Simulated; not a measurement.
# Trimethylgallium (TMGa) (C₃H₉Ga): a spread of methods and bases, part 2 of 2

Gaussian basis; the settings change from run to run.

## 8. wB97/6-31G

Set apart from the defaults: density fitting with cc-pVTZ-jkfit, a grid of angular degree 47.

in.yaml reads:

```yaml
crystal:
  periodic: [false, false, false]
  atoms:
    - {symbol: C, position_ang: [-0.387838, 1.662778, -0.989224]}
    - {symbol: Ga, position_ang: [0.034464, -0.013665, -0.032241]}
    - {symbol: C, position_ang: [1.382847, -0.011722, 1.412330]}
    - {symbol: C, position_ang: [-0.955122, -1.670840, -0.455413]}
    - {symbol: H, position_ang: [0.472417, 2.333400, -1.039998]}
    - {symbol: H, position_ang: [-1.180713, 2.194457, -0.451841]}
    - {symbol: H, position_ang: [-0.752705, 1.476914, -2.001428]}
    - {symbol: H, position_ang: [2.158962, 0.738457, 1.247291]}
    - {symbol: H, position_ang: [1.854628, -0.988770, 1.534959]}
    - {symbol: H, position_ang: [0.893665, 0.232950, 2.361514]}
    - {symbol: H, position_ang: [-1.305530, -1.687969, -1.489356]}
    - {symbol: H, position_ang: [-1.839425, -1.736669, 0.187848]}
    - {symbol: H, position_ang: [-0.355150, -2.564119, -0.269543]}
basis:
  gaussian: {orbitals: 6-31G, fitting: {mean_field: cc-pVTZ-jkfit}, final_grid: {core_spheres: 20, valence_spheres: 16, degree: 47}}
hamiltonian: {xc: {name: wB97}}
```

Started as:

```console
> dft run in.yaml --threads 4 --pin off --events-out ev --progress --plain --max-ram 10444MiB
```

The log of the run:

```text
Functional definition: wB97
  name "wB97"
  cite "Chai & Head-Gordon, J. Chem. Phys. 128, 084106 (2008) doi:10.1063/1.2834918"
  cite "Becke, J. Chem. Phys. 107, 8554 (1997) doi:10.1063/1.475007"
  parameter omega = 0.4/bohr
  parameter cx1 = 1.13116
  parameter cx2 = -2.74915
  parameter cx3 = 12.0900
  parameter cx4 = -5.71642
  parameter css1 = -2.55352
  parameter css2 = 11.8926
  parameter css3 = -26.9452
  parameter css4 = 17.0927
  parameter cos1 = 3.99051
  parameter cos2 = -17.0066
  parameter cos3 = 1.07292
  parameter cos4 = 8.88211
  # The coefficients of nought are those of the uniform gas.
  exchange = spin_sum(e_x_unif_sr(omega)*poly(b97_u_x, 1, cx1, cx2, cx3, cx4)) + exact_x_lr(omega)
  correlation = spin_sum(e_c_pw_same_spin*poly(b97_u_same, 1, css1, css2, css3, css4))
      + integral(e_c_pw_opposite_spin*poly(b97_u_opposite, 1, cos1, cos2, cos3, cos4))
714 factors; integrals over basis functions are off by at most 2.4e-2 eV
714 factors; integrals over basis functions are off by at most 1.7e-5 eV
mean field evaluation 1: about -55625.7503 eV, gradient 4.3e1 eV
mean field evaluation 2: about -55628.1528 eV, gradient 3.0e1 eV
mean field evaluation 4: about -55629.8493 eV, gradient 1.0e0 eV
mean field evaluation 8: about -55629.8517 eV, gradient 2.9e-3 eV
mean field -55629.85172136 eV, -2044.3593434922 hartree, gradient 2.9e-5 eV, S^2 0.000000; 0 other end points of the search recorded, 0 dependent functions left out
reference -55629.85171035 eV, -2044.3593430874 hartree; 29, 29 occupied and 45, 45 virtual orbitals, 714 factors
Total energy: -55629.85171035 eV, -2044.3593430874 hartree
```

Wall time 1.4 s (4 threads of Arm Neoverse V1, shared host).

## 9. r2SCAN/pcseg-2

Changes to in.yaml since step 8:

```diff
@@ -17,3 +17,4 @@
 basis:
-  gaussian: {orbitals: 6-31G, fitting: {mean_field: cc-pVTZ-jkfit}, final_grid: {core_spheres: 20, valence_spheres: 16, degree: 47}}
-hamiltonian: {xc: {name: wB97}}
+  gaussian: {orbitals: pcseg-2}
+hamiltonian: {xc: {name: r2SCAN}}
+output: {forces: true}
```

Launched as before.

The log of the run:

```text
Functional definition: r2SCAN
  name "r2SCAN"
  cite "Furness, Kaplan, Ning, Perdew & Sun, J. Phys. Chem. Lett. 11, 8208 (2020) doi:10.1021/acs.jpclett.0c02405"
  cite "Furness, Kaplan, Ning, Perdew & Sun, J. Phys. Chem. Lett. 11, 9248 (2020) doi:10.1021/acs.jpclett.0c03077"
  parent r2scan
  parameter k0 = 0.174
  parameter k1 = 0.065
  parameter a1 = 4.9479
  exchange = r2scan_x(k0 = k0, k1 = k1, a1 = a1)
  correlation = r2scan_c
1326 factors; their error is unknown
mean field evaluation 1: about -55613.0531 eV, gradient 1.0e2 eV
mean field evaluation 2: about -55596.9808 eV, gradient 1.2e2 eV
mean field evaluation 4: about -55636.0298 eV, gradient 5.8e0 eV
mean field evaluation 8: about -55636.0811 eV, gradient 3.1e-2 eV
mean field evaluation 16: about -55636.0229 eV, gradient 1.8e-4 eV
mean field -55636.02291827 eV, -2044.5861307955 hartree, gradient 6.8e-5 eV, S^2 0.000000; 0 other end points of the search recorded, 0 dependent functions left out
the calculation of the forces begins
reference -55636.02293623 eV, -2044.5861314557 hartree; 29, 29 occupied and 230, 230 virtual orbitals, 1326 factors
Total energy: -55636.02293623 eV, -2044.5861314557 hartree
Atom 0 at    -0.387838     1.662778    -0.989224 Å, force     0.017877    -0.030118     0.003854 eV/Å
Atom 1 at     0.034464    -0.013665    -0.032241 Å, force    -0.009828     0.003402     0.009953 eV/Å
Atom 2 at     1.382847    -0.011722     1.412330 Å, force    -0.009907    -0.004090    -0.033445 eV/Å
Atom 3 at    -0.955122    -1.670840    -0.455413 Å, force     0.026339     0.022712    -0.004945 eV/Å
Atom 4 at     0.472417     2.333400    -1.039998 Å, force    -0.030138    -0.014528     0.003145 eV/Å
Atom 5 at    -1.180713     2.194457    -0.451841 Å, force     0.020852    -0.013544    -0.014377 eV/Å
Atom 6 at    -0.752705     1.476914    -2.001428 Å, force     0.005999     0.010524     0.031389 eV/Å
Atom 7 at     2.158962     0.738457     1.247291 Å, force    -0.023701    -0.020726     0.011801 eV/Å
Atom 8 at     1.854628    -0.988770     1.534959 Å, force    -0.014758     0.030034     0.003348 eV/Å
Atom 9 at     0.893665     0.232950     2.361514 Å, force     0.013305    -0.006286    -0.024714 eV/Å
Atom 10 at    -1.305530    -1.687969    -1.489356 Å, force     0.004304    -0.002093     0.033230 eV/Å
Atom 11 at    -1.839425    -1.736669     0.187848 Å, force     0.023297     0.001082    -0.016772 eV/Å
Atom 12 at    -0.355150    -2.564119    -0.269543 Å, force    -0.023641     0.023631    -0.002469 eV/Å
Dipole moment:    -0.006484     0.002124     0.006393 e Å
```

It took 4.9 s on 4 threads of Arm Neoverse V1, shared host; peak memory 0.35 GiB.

Largest force 0.035 eV/Å, dipole 0.04 D.

## 10. B97/aug-pcseg-2

Set apart from the defaults: a point charge of 0.50 e beside it.

Changes to in.yaml since step 9:

```diff
@@ -17,4 +17,4 @@
 basis:
-  gaussian: {orbitals: pcseg-2}
-hamiltonian: {xc: {name: r2SCAN}}
+  gaussian: {orbitals: aug-pcseg-2, point_charges: [{charge: 0.50, position_ang: [6.787, 0.662, -0.515]}]}
+hamiltonian: {xc: {name: B97}}
 output: {forces: true}
```

Launched as before.

The log of the run:

```text
Functional definition: B97
  name "B97"
  cite "Becke, J. Chem. Phys. 107, 8554 (1997) doi:10.1063/1.475007"
  parameter cx = 0.1943
  parameter cx0 = 0.8094
  parameter cx1 = 0.5073
  parameter cx2 = 0.7481
  parameter css0 = 0.1737
  parameter css1 = 2.3487
  parameter css2 = -2.4868
  parameter cos0 = 0.9454
  parameter cos1 = 0.7471
  parameter cos2 = -4.5961
  exchange = spin_sum(e_x_unif_s*poly(b97_u_x, cx0, cx1, cx2)) + cx*exact_x
  correlation = spin_sum(e_c_pw_same_spin*poly(b97_u_same, css0, css1, css2))
      + integral(e_c_pw_opposite_spin*poly(b97_u_opposite, cos0, cos1, cos2))
1630 factors; their error is unknown
mean field evaluation 1: about -55614.7652 eV, gradient 9.6e1 eV
mean field evaluation 2: about -55604.9252 eV, gradient 1.1e2 eV
mean field evaluation 4: about -55635.0473 eV, gradient 3.0e0 eV
mean field evaluation 8: about -55635.0584 eV, gradient 2.0e-2 eV
mean field evaluation 16: about -55635.1708 eV, gradient 1.1e-4 eV
mean field -55635.17084209 eV, -2044.5548175735 hartree, gradient 2.9e-5 eV, S^2 0.000000; 0 other end points of the search recorded, 0 dependent functions left out
the calculation of the forces begins
reference -55635.17089433 eV, -2044.5548194935 hartree; 29, 29 occupied and 375, 375 virtual orbitals, 1630 factors
Total energy: -55635.17089433 eV, -2044.5548194935 hartree
Atom 0 at    -0.387838     1.662778    -0.989224 Å, force     0.006859     0.128440    -0.072945 eV/Å
Atom 1 at     0.034464    -0.013665    -0.032241 Å, force    -0.162245    -0.029282    -0.059203 eV/Å
Atom 2 at     1.382847    -0.011722     1.412330 Å, force     0.174231    -0.018383     0.121235 eV/Å
Atom 3 at    -0.955122    -1.670840    -0.455413 Å, force    -0.038182    -0.124602    -0.024760 eV/Å
Atom 4 at     0.472417     2.333400    -1.039998 Å, force     0.009026     0.049696    -0.016278 eV/Å
Atom 5 at    -1.180713     2.194457    -0.451841 Å, force    -0.011769     0.016386     0.006938 eV/Å
Atom 6 at    -0.752705     1.476914    -2.001428 Å, force    -0.005234     0.004243    -0.017486 eV/Å
Atom 7 at     2.158962     0.738457     1.247291 Å, force     0.038020     0.051736     0.020206 eV/Å
Atom 8 at     1.854628    -0.988770     1.534959 Å, force     0.014774    -0.035185     0.023718 eV/Å
Atom 9 at     0.893665     0.232950     2.361514 Å, force     0.006819     0.007028     0.017698 eV/Å
Atom 10 at    -1.305530    -1.687969    -1.489356 Å, force    -0.007782    -0.005769    -0.015601 eV/Å
Atom 11 at    -1.839425    -1.736669     0.187848 Å, force    -0.018099    -0.007223     0.010876 eV/Å
Atom 12 at    -0.355150    -2.564119    -0.269543 Å, force    -0.004024    -0.037199    -0.001173 eV/Å
Dipole moment:    -0.104289    -0.013218    -0.000163 e Å
```

It took 22 s on 4 threads of Arm Neoverse V1, shared host; peak memory 1.9 GiB.

Largest force 0.213 eV/Å, dipole 0.50 D.

## 11. All runs side by side

| level | charge | multiplicity | geometry | functions | energy (eV) | time |
| --- | --- | --- | --- | --- | --- | --- |
| BHLYP/STO-3G | 0 | 1 | relaxed | 42 | -54981.666 | 35 s |
| rPW86-PBE/aug-pcseg-2 | -1 | 2 | relaxed | 404 | -55668.710 | 7.3 min |
| HSE06/aug-cc-pVDZ | 0 | 1 | relaxed | 186 | -55624.308 | 5.5 s |
| SVWN5/ANO-RCC-VTZP | 0 | 1 | relaxed | 259 | -56039.978 | 5.5 s |
| SVWN5/STO-3G | 0 | 1 | relaxed | 42 | -54862.956 | 6 s |
| B3LYP5/aug-pcseg-2 | 0 | 1 | relaxed | 404 | -55634.464 | 13 s |
| wB97/6-31G | 0 | 1 | relaxed | 74 | -55629.852 | 1.4 s |
| r2SCAN/pcseg-2 | 0 | 1 | relaxed | 259 | -55636.023 | 4.9 s |
| B97/aug-pcseg-2 | 0 | 1 | relaxed, point charge | 404 | -55635.171 | 22 s |

## 12. Results

What follows sums up all 2 parts.

```
                                         quantity                           value
                                             runs                               9
                                         quickest               wB97/6-31G, 1.4 s
                                          slowest  rPW86-PBE/aug-pcseg-2, 7.3 min
spread of total energies, same state and geometry                       1177.0 eV
                  dipole, same state and geometry                  0.03 to 0.25 D
```

**Reading.** Run time spans a factor of 325, from wB97/6-31G to rPW86-PBE/aug-pcseg-2. The jobs differ in tasks and options as well as level. Total energies at one charge and spin differ by 1177 eV between levels, so only differences within one level mean anything. Some of these runs are scalar-relativistic and others not, which shifts the totals of all-electron atoms past neon by eV; core potentials, where a basis has them, take the core out of the total altogether. At the PBE0-D4/def2-TZVP geometry and in the same state, runs without warnings or point charges leave forces up to 3.09 eV/Å (SVWN5/STO-3G).
